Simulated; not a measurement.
**ZrHO (quartet): trial inputs and their diagnosis**

2 inputs are run for ZrHO (quartet) as typed; the log has to tell whether the result can be used and what must change.

The runs use an electronic-structure code, Gaussian basis; the settings change from run to run.

34 further runs of the same task are left out: 12 for a known fault of the program, 9 that didn't finish, 13 set aside as unsound or not needed.

### 1 The system

The geometry is a PBE0/def2-TZVP stationary point (not a proven minimum) of the parent state, kept for this charge and spin. No spin-orbit coupling is included. Elements past krypton take def2 core potentials.

3 atoms, charge 0, spin multiplicity 4.

Atoms are counted from 1 here; the program's logs count them from 0.

Bond lengths: Zr1–O2 2.620 Å, O2–H3 0.978 Å. Angles: Zr1–O2–H3 103.1°.

### 2 Try 1

The input, in.yaml:

```yaml
crystal:
  periodic: [false, false, false]
  atoms:
    - {symbol: Zr, position_ang: [0.000000, -0.236551, 1.833008]}
    - {symbol: O, position_ang: [0.000000, -0.352513, -0.784724]}
    - {symbol: H, position_ang: [0.000000, 0.589064, -1.048284]}
basis:
  gaussian: {orbitals: def2-SVP, point_charges: [{charge: 1.00, position_ang: [4.870, -0.468, -0.653]}]}
magnetization: {spin_polarized: false, initial_magnetization: 3}
correlation: {method: ccsd_t, frozen_orbitals: {Zr: 9}}
```

The run is started by

```bash
$ dft run in.yaml --threads 1 --pin off --events-out ev --progress --plain --max-ram 2393MiB
```

The log of the run:

```text
Functional definition: HF
  name "HF"
  cite "Fock, Z. Phys. 61, 126 (1930) doi:10.1007/BF01340294"
  parent pbe
  exchange = exact_x
  correlation = 0
Error: "frozen_orbitals" has no count for O
```

It took 0.03 s on 1 thread of Arm Neoverse V1, shared host.

Diagnosis: The run was refused. The frozen-orbital counts are incomplete or too large. Fix: leave frozen_orbitals out, or give each element a count that its core has.

### 3 Try 2

The input, in.yaml:

```yaml
crystal:
  periodic: [false, false, false]
  atoms:
    - {symbol: Zr, position_ang: [0.000000, -0.125183, 0.970028]}
    - {symbol: O, position_ang: [0.000000, -0.186550, -0.415276]}
    - {symbol: H, position_ang: [0.000000, 0.311733, -0.554752]}
basis:
  gaussian: {orbitals: def2-SVP}
magnetization: {spin_polarized: false, initial_magnetization: 3}
hamiltonian: {xc: {name: B3LYP}}
correlation: {method: bccd, electrons: outside_noble_gas}
```

Launched as before.

The log of the run, shortened:

```text
Functional definition: B3LYP
  name "B3LYP"
  cite "Stephens, Devlin, Chabalowski & Frisch, J. Phys. Chem. 98, 11623 (1994) doi:10.1021/j100096a001"
  cite "Becke, Phys. Rev. A 38, 3098 (1988) doi:10.1103/PhysRevA.38.3098"
  cite "Lee, Yang & Parr, Phys. Rev. B 37, 785 (1988) doi:10.1103/PhysRevB.37.785"
  cite "Vosko, Wilk & Nusair, Can. J. Phys. 58, 1200 (1980) doi:10.1139/p80-159"
[...]
507 factors; integrals over basis functions are off by at most 6.6e-4 eV
[...]
mean field -3311.56223959 eV, -121.6976676476 hartree, gradient 1.2e-6 eV, S^2 3.750000; 6 other end points of the search recorded, 0 dependent functions left out
[...]
5 core orbitals not correlated, not the lowest: weight in the atoms' cores, before any rotation towards them, 0.538 or more for the frozen orbitals, at most 0.531 for the correlated occupied ones
reference -3287.13335604 eV, -120.7999227353 hartree; 7, 4 occupied and 38, 41 virtual orbitals, 507 factors
second order -6.48878581 eV of doubles, -0.19937433 eV of singles
cycle   1  -6.43063663 eV  change    2.5e-1 eV  update   7.7e-2
[...]
cycle  18  -6.63689222 eV  change   -2.6e-6 eV  update   7.6e-6
Total energy: -3293.77024825 eV, -121.0438240256 hartree
```

Run time: 11 s. Hardware: 1 thread of Arm Neoverse V1, shared host.

**Diagnosis.** The run converged, which proves nothing about the input. The coordinates are scaled by the bohr-ångström factor. The shortest distance is 0.52 Å, against 0.98 Å in the geometry of step 1. Its energy belongs to another geometry. To mend it, restore the coordinates in ångström.

### 4 How the runs ended

| try | level | ended | cause | time |
| --- | --- | --- | --- | --- |
| 1 | CCSD(T) on ROHF/def2-SVP | refused | the frozen-orbital counts are incomplete or too large | 0.03 s |
| 2 | BCCD/def2-SVP | converged | the coordinates are scaled by the bohr-ångström factor | 11 s |

1 refused, 1 converged. The input that converges on a wrong geometry or spin is the dangerous one: no error points at it, so geometry and ⟨S²⟩ have to be checked.
